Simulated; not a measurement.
# C₆H₁₈HfIN₃: single points with varied inputs

Aim: run C₆H₁₈HfIN₃ under a spread of inputs, and see what each costs and gives.

The runs use an electronic-structure code, Gaussian basis; the settings change from run to run.

## (1) The geometry

The structure was relaxed beforehand with PBE0-D4 in a triple-zeta def2 set. Hf, I take a core potential in def2 sets; no spin-orbit term is included.

SMILES `C[N](C)[Hf]([I])([N](C)C)[N](C)C`, 29 atoms, charge 0, spin multiplicity 1.

Atoms are counted from 1 here; the program's logs count them from 0.

Bond lengths: C1–N2 1.443 Å, C1–H12 1.092 Å, C1–H13 1.100 Å, C1–H14 1.100 Å, N2–C3 1.449 Å, N2–Hf4 2.031 Å, C3–H15 1.097 Å, C3–H16 1.098 Å, C3–H17 1.099 Å, Hf4–I5 2.782 Å, Hf4–N6 2.031 Å, Hf4–N9 2.031 Å, N6–C7 1.443 Å, N6–C8 1.449 Å, C7–H18 1.092 Å, C7–H19 1.100 Å, C7–H20 1.100 Å, C8–H21 1.097 Å and more. Angles: N2–C1–H12 110.7°, N2–C1–H13 111.6°, N2–C1–H14 111.4°, H12–C1–H13 108.1°, H12–C1–H14 107.7°, H13–C1–H14 107.3°, C1–N2–C3 112.0°, C1–N2–Hf4 130.4°, C3–N2–Hf4 117.5°, N2–C3–H15 111.1°, N2–C3–H16 111.7°, N2–C3–H17 111.6°, H15–C3–H16 106.9°, H15–C3–H17 107.4°, H16–C3–H17 107.9°, N2–Hf4–I5 110.8°, N2–Hf4–N6 108.1°, N2–Hf4–N9 108.1° and more.

As a file:

```xyz
29

C     0.0747    1.1314    2.6174
N     0.2319    1.4401    1.2166
C     0.9799    2.6644    1.0116
Hf   -0.4675    0.4799   -0.4306
I    -2.1005    2.1562   -1.9351
N    -1.4901   -1.1631    0.1853
C    -1.2456   -2.5638   -0.0605
C    -2.6935   -0.9511    0.9644
N     1.1284   -0.1438   -1.5209
C     2.5428    0.0251   -1.2909
C     0.8601   -0.8380   -2.7645
H    -0.4914    0.2066    2.7470
H    -0.4550    1.9337    3.1510
H     1.0484    0.9994    3.1107
H     1.0779    2.8938   -0.0571
H     0.4837    3.5258    1.4790
H     1.9954    2.5929    1.4270
H    -0.3346   -2.6989   -0.6473
H    -2.0773   -3.0292   -0.6091
H    -1.1233   -3.1205    0.8798
H    -2.8742    0.1186    1.1300
H    -3.5816   -1.3498    0.4555
H    -2.6263   -1.4299    1.9518
H     3.0173    0.6031   -2.0971
H     3.0588   -0.9443   -1.2375
H     2.7203    0.5481   -0.3489
H     1.2646   -0.2933   -3.6285
H    -0.2190   -0.9461   -2.9323
H     1.2960   -1.8473   -2.7669
```

## (2) wB97X/def2-TZVP

Options: unrestricted orbitals, atoms shaken by 0.03 Å, the search for lower states set to full.

in.yaml reads:

```yaml
crystal:
  periodic: [false, false, false]
  atoms:
    - {symbol: C, position_ang: [0.058463, 1.203657, 2.630809]}
    - {symbol: N, position_ang: [0.225580, 1.400952, 1.237311]}
    - {symbol: C, position_ang: [0.975314, 2.696823, 0.976229]}
    - {symbol: Hf, position_ang: [-0.417426, 0.518202, -0.441227]}
    - {symbol: I, position_ang: [-2.124686, 2.122598, -1.913297]}
    - {symbol: N, position_ang: [-1.501120, -1.151999, 0.191582]}
    - {symbol: C, position_ang: [-1.197993, -2.568687, -0.106463]}
    - {symbol: C, position_ang: [-2.707676, -0.928866, 0.981596]}
    - {symbol: N, position_ang: [1.135126, -0.172427, -1.494008]}
    - {symbol: C, position_ang: [2.543966, 0.018876, -1.330356]}
    - {symbol: C, position_ang: [0.826300, -0.840044, -2.754073]}
    - {symbol: H, position_ang: [-0.480882, 0.196246, 2.805982]}
    - {symbol: H, position_ang: [-0.438067, 1.951762, 3.153976]}
    - {symbol: H, position_ang: [1.036052, 1.039216, 3.101075]}
    - {symbol: H, position_ang: [1.084276, 2.912072, -0.104664]}
    - {symbol: H, position_ang: [0.484413, 3.519278, 1.491239]}
    - {symbol: H, position_ang: [1.992281, 2.617170, 1.460741]}
    - {symbol: H, position_ang: [-0.362735, -2.696385, -0.632975]}
    - {symbol: H, position_ang: [-2.052181, -3.009469, -0.620290]}
    - {symbol: H, position_ang: [-1.108294, -3.090473, 0.845039]}
    - {symbol: H, position_ang: [-2.963968, 0.117487, 1.113183]}
    - {symbol: H, position_ang: [-3.591220, -1.387969, 0.437751]}
    - {symbol: H, position_ang: [-2.649944, -1.471549, 1.936527]}
    - {symbol: H, position_ang: [3.021877, 0.568639, -2.084496]}
    - {symbol: H, position_ang: [3.098553, -0.921486, -1.185996]}
    - {symbol: H, position_ang: [2.775891, 0.597640, -0.383277]}
    - {symbol: H, position_ang: [1.287596, -0.296698, -3.626174]}
    - {symbol: H, position_ang: [-0.205401, -0.988968, -2.910367]}
    - {symbol: H, position_ang: [1.291988, -1.839090, -2.786149]}
basis:
  gaussian: {orbitals: def2-TZVP}
magnetization: {spin_polarized: true, initial_magnetization: 0}
hamiltonian: {xc: {name: wB97X}}
scf: {lower_state_search: full}
output: {forces: true}
```

On the command line:

```
> dft run in.yaml --threads 11 --pin off --events-out ev --progress --plain --max-ram 120832MiB --backend cuda --devices 0, --max-vram 75GiB
```

The log of the run (excerpt; [...] marks lines left out):

```text
Functional definition: wB97X
  name "wB97X"
  cite "Chai & Head-Gordon, J. Chem. Phys. 128, 084106 (2008) doi:10.1063/1.2834918"
  cite "Becke, J. Chem. Phys. 107, 8554 (1997) doi:10.1063/1.475007"
[...]
  # The coefficients of nought are those of the uniform gas.
[...]
      + exact_x_lr(omega)
[...]
      + integral(e_c_pw_opposite_spin*poly(b97_u_opposite, 1, cos1, cos2, cos3, cos4))
3084 factors; their error is unknown
847 factors; integrals over basis functions are off by at most 7.2e-6 eV
[...]
mean field -20400.38091214 eV, -749.7001706465 hartree, gradient 7.0e-5 eV, S^2 0.000000; 5 other end points of the search recorded, 0 dependent functions left out
[...]
reference -20400.38085775 eV, -749.7001686477 hartree; 56, 56 occupied and 421, 421 virtual orbitals, 3084 factors
Total energy: -20400.38085775 eV, -749.7001686477 hartree
Atom 0 at     0.058463     1.203657     2.630809 Å, force     0.584629    -4.080360     0.048841 eV/Å
Atom 1 at     0.225580     1.400952     1.237311 Å, force     0.721401     2.276180    -0.942162 eV/Å
Atom 2 at     0.975314     2.696823     0.976229 Å, force     0.434090    -1.604559     0.833819 eV/Å
Atom 3 at    -0.417426     0.518202    -0.441227 Å, force    -1.380401    -1.332417     0.769534 eV/Å
Atom 4 at    -2.124686     2.122598    -1.913297 Å, force    -0.113203     0.236230    -0.177997 eV/Å
[...]
Atom 13 at     1.036052     1.039216     3.101075 Å, force     0.100407     0.213958     0.198363 eV/Å
Atom 14 at     1.084276     2.912072    -0.104664 Å, force    -0.052804    -0.038407     0.443736 eV/Å
Atom 15 at     0.484413     3.519278     1.491239 Å, force    -0.293782     0.250941    -0.231010 eV/Å
Atom 16 at     1.992281     2.617170     1.460741 Å, force    -0.697744     0.048144    -0.708512 eV/Å
Atom 17 at    -0.362735    -2.696385    -0.632975 Å, force     3.502739    -0.270325    -2.260342 eV/Å
Atom 18 at    -2.052181    -3.009469    -0.620290 Å, force    -0.081595    -0.227388    -0.267434 eV/Å
Atom 19 at    -1.108294    -3.090473     0.845039 Å, force     0.155000    -0.364404     0.173256 eV/Å
Atom 20 at    -2.963968     0.117487     1.113183 Å, force     0.255648     0.280288     0.186155 eV/Å
Atom 21 at    -3.591220    -1.387969     0.437751 Å, force     0.643461     0.459009     0.493506 eV/Å
Atom 22 at    -2.649944    -1.471549     1.936527 Å, force     0.002963     0.371316     0.142576 eV/Å
Atom 23 at     3.021877     0.568639    -2.084496 Å, force     0.504938     0.791509    -1.625454 eV/Å
Atom 24 at     3.098553    -0.921486    -1.185996 Å, force    -0.173074    -0.073536    -0.268261 eV/Å
Atom 25 at     2.775891     0.597640    -0.383277 Å, force    -0.484268    -0.536212    -0.834948 eV/Å
Atom 26 at     1.287596    -0.296698    -3.626174 Å, force    -0.659697    -0.234672     0.624416 eV/Å
Atom 27 at    -0.205401    -0.988968    -2.910367 Å, force    -1.500020     0.058239    -0.233263 eV/Å
Atom 28 at     1.291988    -1.839090    -2.786149 Å, force    -0.093063     0.023244     0.128959 eV/Å
Dipole moment:     0.550201    -0.307221     0.342028 e Å
```

Run time: 12 s. Hardware: 1 × H100 with 11 threads of AMD EPYC 7R13, shared host.

Largest force 5.500 eV/Å, dipole 3.44 D, ⟨S²⟩ 0.000.

## (3) CAM-B3LYP/ANO-RCC-VTZP

Set apart from the defaults: unrestricted orbitals, a point charge of 1.00 e beside it.

in.yaml reads:

```yaml
crystal:
  periodic: [false, false, false]
  atoms:
    - {symbol: C, position_ang: [0.074696, 1.131389, 2.617411]}
    - {symbol: N, position_ang: [0.231898, 1.440106, 1.216649]}
    - {symbol: C, position_ang: [0.979887, 2.664375, 1.011650]}
    - {symbol: Hf, position_ang: [-0.467500, 0.479928, -0.430582]}
    - {symbol: I, position_ang: [-2.100489, 2.156152, -1.935148]}
    - {symbol: N, position_ang: [-1.490089, -1.163129, 0.185277]}
    - {symbol: C, position_ang: [-1.245647, -2.563844, -0.060529]}
    - {symbol: C, position_ang: [-2.693527, -0.951093, 0.964423]}
    - {symbol: N, position_ang: [1.128356, -0.143794, -1.520901]}
    - {symbol: C, position_ang: [2.542808, 0.025126, -1.290904]}
    - {symbol: C, position_ang: [0.860126, -0.837956, -2.764496]}
    - {symbol: H, position_ang: [-0.491401, 0.206630, 2.746979]}
    - {symbol: H, position_ang: [-0.455031, 1.933710, 3.150989]}
    - {symbol: H, position_ang: [1.048430, 0.999368, 3.110691]}
    - {symbol: H, position_ang: [1.077858, 2.893794, -0.057071]}
    - {symbol: H, position_ang: [0.483685, 3.525770, 1.479049]}
    - {symbol: H, position_ang: [1.995375, 2.592917, 1.426961]}
    - {symbol: H, position_ang: [-0.334640, -2.698855, -0.647298]}
    - {symbol: H, position_ang: [-2.077326, -3.029152, -0.609071]}
    - {symbol: H, position_ang: [-1.123327, -3.120459, 0.879774]}
    - {symbol: H, position_ang: [-2.874175, 0.118649, 1.130017]}
    - {symbol: H, position_ang: [-3.581627, -1.349834, 0.455453]}
    - {symbol: H, position_ang: [-2.626325, -1.429943, 1.951846]}
    - {symbol: H, position_ang: [3.017310, 0.603055, -2.097093]}
    - {symbol: H, position_ang: [3.058788, -0.944328, -1.237508]}
    - {symbol: H, position_ang: [2.720325, 0.548143, -0.348885]}
    - {symbol: H, position_ang: [1.264583, -0.293261, -3.628477]}
    - {symbol: H, position_ang: [-0.219014, -0.946135, -2.932292]}
    - {symbol: H, position_ang: [1.296002, -1.847308, -2.766936]}
basis:
  gaussian: {orbitals: ANO-RCC-VTZP, point_charges: [{charge: 1.00, position_ang: [7.380, 0.304, -0.327]}]}
magnetization: {spin_polarized: true, initial_magnetization: 0}
hamiltonian: {xc: {name: CAM-B3LYP}}
output: {forces: true}
```

The command is unchanged.

The log of the run (excerpt; [...] marks lines left out):

```text
Functional definition: CAM-B3LYP
  name "CAM-B3LYP"
  cite "Yanai, Tew & Handy, Chem. Phys. Lett. 393, 51 (2004) doi:10.1016/j.cplett.2004.06.011"
  cite "Iikura, Tsuneda, Yanai & Hirao, J. Chem. Phys. 115, 3540 (2001) doi:10.1063/1.1383587"
  cite "Becke, Phys. Rev. A 38, 3098 (1988) doi:10.1103/PhysRevA.38.3098"
  cite "Lee, Yang & Parr, Phys. Rev. B 37, 785 (1988) doi:10.1103/PhysRevB.37.785"
  cite "Vosko, Wilk & Nusair, Can. J. Phys. 58, 1200 (1980) doi:10.1139/p80-159"
[...]
  # Exact exchange under (alpha + beta erf(omega r))/r, Becke's under what is left of 1/r.
[...]
5016 factors; their error is unknown
1223 factors; integrals over basis functions are off by at most 7.8e-6 eV
[...]
mean field -615007.85021388 eV, -22601.1216280668 hartree, gradient 3.1e-5 eV, S^2 0.000000; 0 other end points of the search recorded, 0 dependent functions left out
[...]
Atom 19 at    -1.123327    -3.120459     0.879774 Å, force    -0.021069     0.070133    -0.108850 eV/Å
Atom 20 at    -2.874175     0.118649     1.130017 Å, force     0.007262    -0.134616    -0.012400 eV/Å
Atom 21 at    -3.581627    -1.349834     0.455453 Å, force     0.125644     0.049340     0.059522 eV/Å
Atom 22 at    -2.626325    -1.429943     1.951846 Å, force    -0.000126     0.054897    -0.130574 eV/Å
Atom 23 at     3.017310     0.603055    -2.097093 Å, force    -0.028082    -0.012620     0.001060 eV/Å
Atom 24 at     3.058788    -0.944328    -1.237508 Å, force    -0.020867    -0.018667    -0.013462 eV/Å
Atom 25 at     2.720325     0.548143    -0.348885 Å, force    -0.049769    -0.018512    -0.047930 eV/Å
Atom 26 at     1.264583    -0.293261    -3.628477 Å, force    -0.056408    -0.052275     0.084476 eV/Å
Atom 27 at    -0.219014    -0.946135    -2.932292 Å, force     0.174065     0.010782     0.018961 eV/Å
Atom 28 at     1.296002    -1.847308    -2.766936 Å, force    -0.061737     0.097777     0.000232 eV/Å
Dipole moment:     0.001358    -0.453963     0.413953 e Å
```

Run time: 28 s. Hardware: 1 × H100 with 11 threads of AMD EPYC 7R13, shared host; peak host memory 4.3 GiB.

Largest force 0.672 eV/Å, dipole 2.95 D, ⟨S²⟩ 0.000.

## (4) BHLYP/def2-SVPD

This run has atoms shaken by 0.03 Å, finite nuclei, D3(BJ) dispersion, high accuracy.

in.yaml reads:

```yaml
crystal:
  periodic: [false, false, false]
  atoms:
    - {symbol: C, position_ang: [0.118333, 1.135846, 2.621739]}
    - {symbol: N, position_ang: [0.268161, 1.455481, 1.224505]}
    - {symbol: C, position_ang: [1.004784, 2.649640, 0.988677]}
    - {symbol: Hf, position_ang: [-0.446151, 0.433891, -0.468946]}
    - {symbol: I, position_ang: [-2.128943, 2.146554, -1.940427]}
    - {symbol: N, position_ang: [-1.490979, -1.172273, 0.183654]}
    - {symbol: C, position_ang: [-1.291622, -2.549826, -0.043745]}
    - {symbol: C, position_ang: [-2.703516, -0.996844, 0.963731]}
    - {symbol: N, position_ang: [1.118003, -0.119863, -1.513513]}
    - {symbol: C, position_ang: [2.532931, 0.038901, -1.257703]}
    - {symbol: C, position_ang: [0.856388, -0.845854, -2.755330]}
    - {symbol: H, position_ang: [-0.526625, 0.272573, 2.753590]}
    - {symbol: H, position_ang: [-0.465006, 1.888912, 3.111813]}
    - {symbol: H, position_ang: [1.048126, 0.989367, 3.128986]}
    - {symbol: H, position_ang: [1.081457, 2.856416, -0.026195]}
    - {symbol: H, position_ang: [0.486962, 3.499997, 1.454935]}
    - {symbol: H, position_ang: [2.027291, 2.647262, 1.441440]}
    - {symbol: H, position_ang: [-0.327780, -2.720171, -0.708328]}
    - {symbol: H, position_ang: [-2.090467, -3.025881, -0.637311]}
    - {symbol: H, position_ang: [-1.136340, -3.084052, 0.861162]}
    - {symbol: H, position_ang: [-2.835239, 0.113670, 1.159753]}
    - {symbol: H, position_ang: [-3.568431, -1.392234, 0.421345]}
    - {symbol: H, position_ang: [-2.651437, -1.445468, 1.980634]}
    - {symbol: H, position_ang: [3.001818, 0.563124, -2.077909]}
    - {symbol: H, position_ang: [3.038071, -0.920208, -1.236138]}
    - {symbol: H, position_ang: [2.672008, 0.634300, -0.372357]}
    - {symbol: H, position_ang: [1.290382, -0.299574, -3.641387]}
    - {symbol: H, position_ang: [-0.211865, -0.974707, -2.902252]}
    - {symbol: H, position_ang: [1.304651, -1.854337, -2.761289]}
basis:
  gaussian: {orbitals: def2-SVPD, nuclear_model: gaussian}
hamiltonian: {xc: {name: BHLYP}, dispersion: d3bj}
accuracy: high
output: {forces: true}
```

Launched as before.

The log of the run (excerpt; [...] marks lines left out):

```text
Functional definition: BHLYP
  name "BHLYP"
  cite "Becke, J. Chem. Phys. 98, 1372 (1993) doi:10.1063/1.464304"
  cite "Becke, Phys. Rev. A 38, 3098 (1988) doi:10.1103/PhysRevA.38.3098"
  cite "Lee, Yang & Parr, Phys. Rev. B 37, 785 (1988) doi:10.1103/PhysRevB.37.785"
[...]
8330 factors; integrals over basis functions are off by at most 1.9e-8 eV
[...]
mean field -20378.35814574 eV, -748.8908489088 hartree, gradient 7.2e-8 eV, S^2 0.000000; 0 other end points of the search recorded, 0 dependent functions left out
[...]
reference -20378.35819301 eV, -748.8908506457 hartree; 56, 56 occupied and 338, 338 virtual orbitals, 8330 factors
Total energy: -20379.62688686 eV, -748.9374742850 hartree
Atom 0 at     0.118333     1.135846     2.621739 Å, force    -1.251363    -0.246782    -1.021854 eV/Å
[...]
Atom 19 at    -1.136340    -3.084052     0.861162 Å, force     0.052579    -0.745126     1.000197 eV/Å
Atom 20 at    -2.835239     0.113670     1.159753 Å, force    -0.268940    -1.176096    -0.307374 eV/Å
Atom 21 at    -3.568431    -1.392234     0.421345 Å, force    -0.088345     0.127805     0.167301 eV/Å
Atom 22 at    -2.651437    -1.445468     1.980634 Å, force     0.093081    -0.085114    -0.609451 eV/Å
Atom 23 at     3.001818     0.563124    -2.077909 Å, force     0.207243     0.463447    -0.451555 eV/Å
Atom 24 at     3.038071    -0.920208    -1.236138 Å, force     0.141047    -0.356287     0.541995 eV/Å
Atom 25 at     2.672008     0.634300    -0.372357 Å, force     0.295428    -0.089813     0.541791 eV/Å
Atom 26 at     1.290382    -0.299574    -3.641387 Å, force    -0.559591    -0.406048     0.749063 eV/Å
Atom 27 at    -0.211865    -0.974707    -2.902252 Å, force    -0.277494     0.051901    -0.205772 eV/Å
Atom 28 at     1.304651    -1.854337    -2.761289 Å, force    -0.070287     0.218253     0.191181 eV/Å
Dipole moment:     0.506708    -0.587517     0.292994 e Å
```

Run time: 7 s. Hardware: 1 × H100 with 11 threads of AMD EPYC 7R13, shared host.

Largest force 4.098 eV/Å, dipole 3.98 D.

## (5) PBE0/def2-SVPD

Set apart from the defaults: charge +1, multiplicity 2, high accuracy.

in.yaml reads:

```yaml
crystal:
  periodic: [false, false, false]
  atoms:
    - {symbol: C, position_ang: [0.074696, 1.131389, 2.617411]}
    - {symbol: N, position_ang: [0.231898, 1.440106, 1.216649]}
    - {symbol: C, position_ang: [0.979887, 2.664375, 1.011650]}
    - {symbol: Hf, position_ang: [-0.467500, 0.479928, -0.430582]}
    - {symbol: I, position_ang: [-2.100489, 2.156152, -1.935148]}
    - {symbol: N, position_ang: [-1.490089, -1.163129, 0.185277]}
    - {symbol: C, position_ang: [-1.245647, -2.563844, -0.060529]}
    - {symbol: C, position_ang: [-2.693527, -0.951093, 0.964423]}
    - {symbol: N, position_ang: [1.128356, -0.143794, -1.520901]}
    - {symbol: C, position_ang: [2.542808, 0.025126, -1.290904]}
    - {symbol: C, position_ang: [0.860126, -0.837956, -2.764496]}
    - {symbol: H, position_ang: [-0.491401, 0.206630, 2.746979]}
    - {symbol: H, position_ang: [-0.455031, 1.933710, 3.150989]}
    - {symbol: H, position_ang: [1.048430, 0.999368, 3.110691]}
    - {symbol: H, position_ang: [1.077858, 2.893794, -0.057071]}
    - {symbol: H, position_ang: [0.483685, 3.525770, 1.479049]}
    - {symbol: H, position_ang: [1.995375, 2.592917, 1.426961]}
    - {symbol: H, position_ang: [-0.334640, -2.698855, -0.647298]}
    - {symbol: H, position_ang: [-2.077326, -3.029152, -0.609071]}
    - {symbol: H, position_ang: [-1.123327, -3.120459, 0.879774]}
    - {symbol: H, position_ang: [-2.874175, 0.118649, 1.130017]}
    - {symbol: H, position_ang: [-3.581627, -1.349834, 0.455453]}
    - {symbol: H, position_ang: [-2.626325, -1.429943, 1.951846]}
    - {symbol: H, position_ang: [3.017310, 0.603055, -2.097093]}
    - {symbol: H, position_ang: [3.058788, -0.944328, -1.237508]}
    - {symbol: H, position_ang: [2.720325, 0.548143, -0.348885]}
    - {symbol: H, position_ang: [1.264583, -0.293261, -3.628477]}
    - {symbol: H, position_ang: [-0.219014, -0.946135, -2.932292]}
    - {symbol: H, position_ang: [1.296002, -1.847308, -2.766936]}
basis:
  gaussian: {orbitals: def2-SVPD}
total_charge: 1
magnetization: {spin_polarized: true, initial_magnetization: 1}
hamiltonian: {xc: {name: PBE0}}
accuracy: high
output: {forces: true}
```

Same command.

The log of the run (excerpt; [...] marks lines left out):

```text
Functional definition: PBE0
  name "PBE0"
  cite "Adamo & Barone, J. Chem. Phys. 110, 6158 (1999) doi:10.1063/1.478522"
  cite "Perdew, Burke & Ernzerhof, Phys. Rev. Lett. 77, 3865 (1996) doi:10.1103/PhysRevLett.77.3865"
  parent pbe
[...]
8341 factors; integrals over basis functions are off by at most 1.9e-8 eV
[...]
mean field -20369.38600703 eV, -748.5611288927 hartree, gradient 2.4e-8 eV, S^2 0.771009; 18 other end points of the search recorded, 0 dependent functions left out
[...]
reference -20369.38601327 eV, -748.5611291218 hartree; 56, 55 occupied and 338, 339 virtual orbitals, 8341 factors
Total energy: -20369.38601327 eV, -748.5611291218 hartree
Atom 0 at     0.074696     1.131389     2.617411 Å, force    -0.327251    -0.138527    -0.117708 eV/Å
Atom 1 at     0.231898     1.440106     1.216649 Å, force     0.481738     0.434198     0.953429 eV/Å
[...]
Atom 19 at    -1.123327    -3.120459     0.879774 Å, force    -0.045334    -0.060008     0.143402 eV/Å
Atom 20 at    -2.874175     0.118649     1.130017 Å, force    -0.052467     0.194487     0.016413 eV/Å
Atom 21 at    -3.581627    -1.349834     0.455453 Å, force    -0.092651    -0.086280    -0.102531 eV/Å
Atom 22 at    -2.626325    -1.429943     1.951846 Å, force     0.058905    -0.137968     0.097137 eV/Å
Atom 23 at     3.017310     0.603055    -2.097093 Å, force     0.038298     0.026408    -0.161993 eV/Å
Atom 24 at     3.058788    -0.944328    -1.237508 Å, force    -0.015974    -0.177766    -0.007635 eV/Å
Atom 25 at     2.720325     0.548143    -0.348885 Å, force     0.064949     0.070011     0.187537 eV/Å
Atom 26 at     1.264583    -0.293261    -3.628477 Å, force     0.114253     0.126847    -0.065854 eV/Å
Atom 27 at    -0.219014    -0.946135    -2.932292 Å, force    -0.192277    -0.019904    -0.036477 eV/Å
Atom 28 at     1.296002    -1.847308    -2.766936 Å, force     0.112920    -0.112150     0.025156 eV/Å
Dipole moment:     0.757040    -0.748873     0.700229 e Å
```

Wall time 26 s (1 × H100 with 11 threads of AMD EPYC 7R13, shared host); peak host memory 2.3 GiB.

Largest force 1.153 eV/Å, ⟨S²⟩ 0.771.

## (6) r2SCAN/def2-SVPD

Options: the search for lower states set to full.

Changes to in.yaml since step 5:

```diff
@@ -34,6 +34,3 @@
   gaussian: {orbitals: def2-SVPD}
-total_charge: 1
-magnetization: {spin_polarized: true, initial_magnetization: 1}
-hamiltonian: {xc: {name: PBE0}}
-accuracy: high
-output: {forces: true}
+hamiltonian: {xc: {name: r2SCAN}}
+scf: {lower_state_search: full}
```

Launched as before.

The log of the run (excerpt; [...] marks lines left out):

```text
Functional definition: r2SCAN
  name "r2SCAN"
  cite "Furness, Kaplan, Ning, Perdew & Sun, J. Phys. Chem. Lett. 11, 8208 (2020) doi:10.1021/acs.jpclett.0c02405"
  cite "Furness, Kaplan, Ning, Perdew & Sun, J. Phys. Chem. Lett. 11, 9248 (2020) doi:10.1021/acs.jpclett.0c03077"
  parent r2scan
[...]
3392 factors; their error is unknown
[...]
mean field -20387.39859536 eV, -749.2230793042 hartree, gradient 4.3e-5 eV, S^2 0.000000; 3 other end points of the search recorded, 0 dependent functions left out
reference -20387.39862320 eV, -749.2230803274 hartree; 56, 56 occupied and 338, 338 virtual orbitals, 3392 factors
Total energy: -20387.39862320 eV, -749.2230803274 hartree
```

Run time: 3.8 s. Hardware: 1 × H100 with 11 threads of AMD EPYC 7R13, shared host.

(Continued in part 2 of 2.)
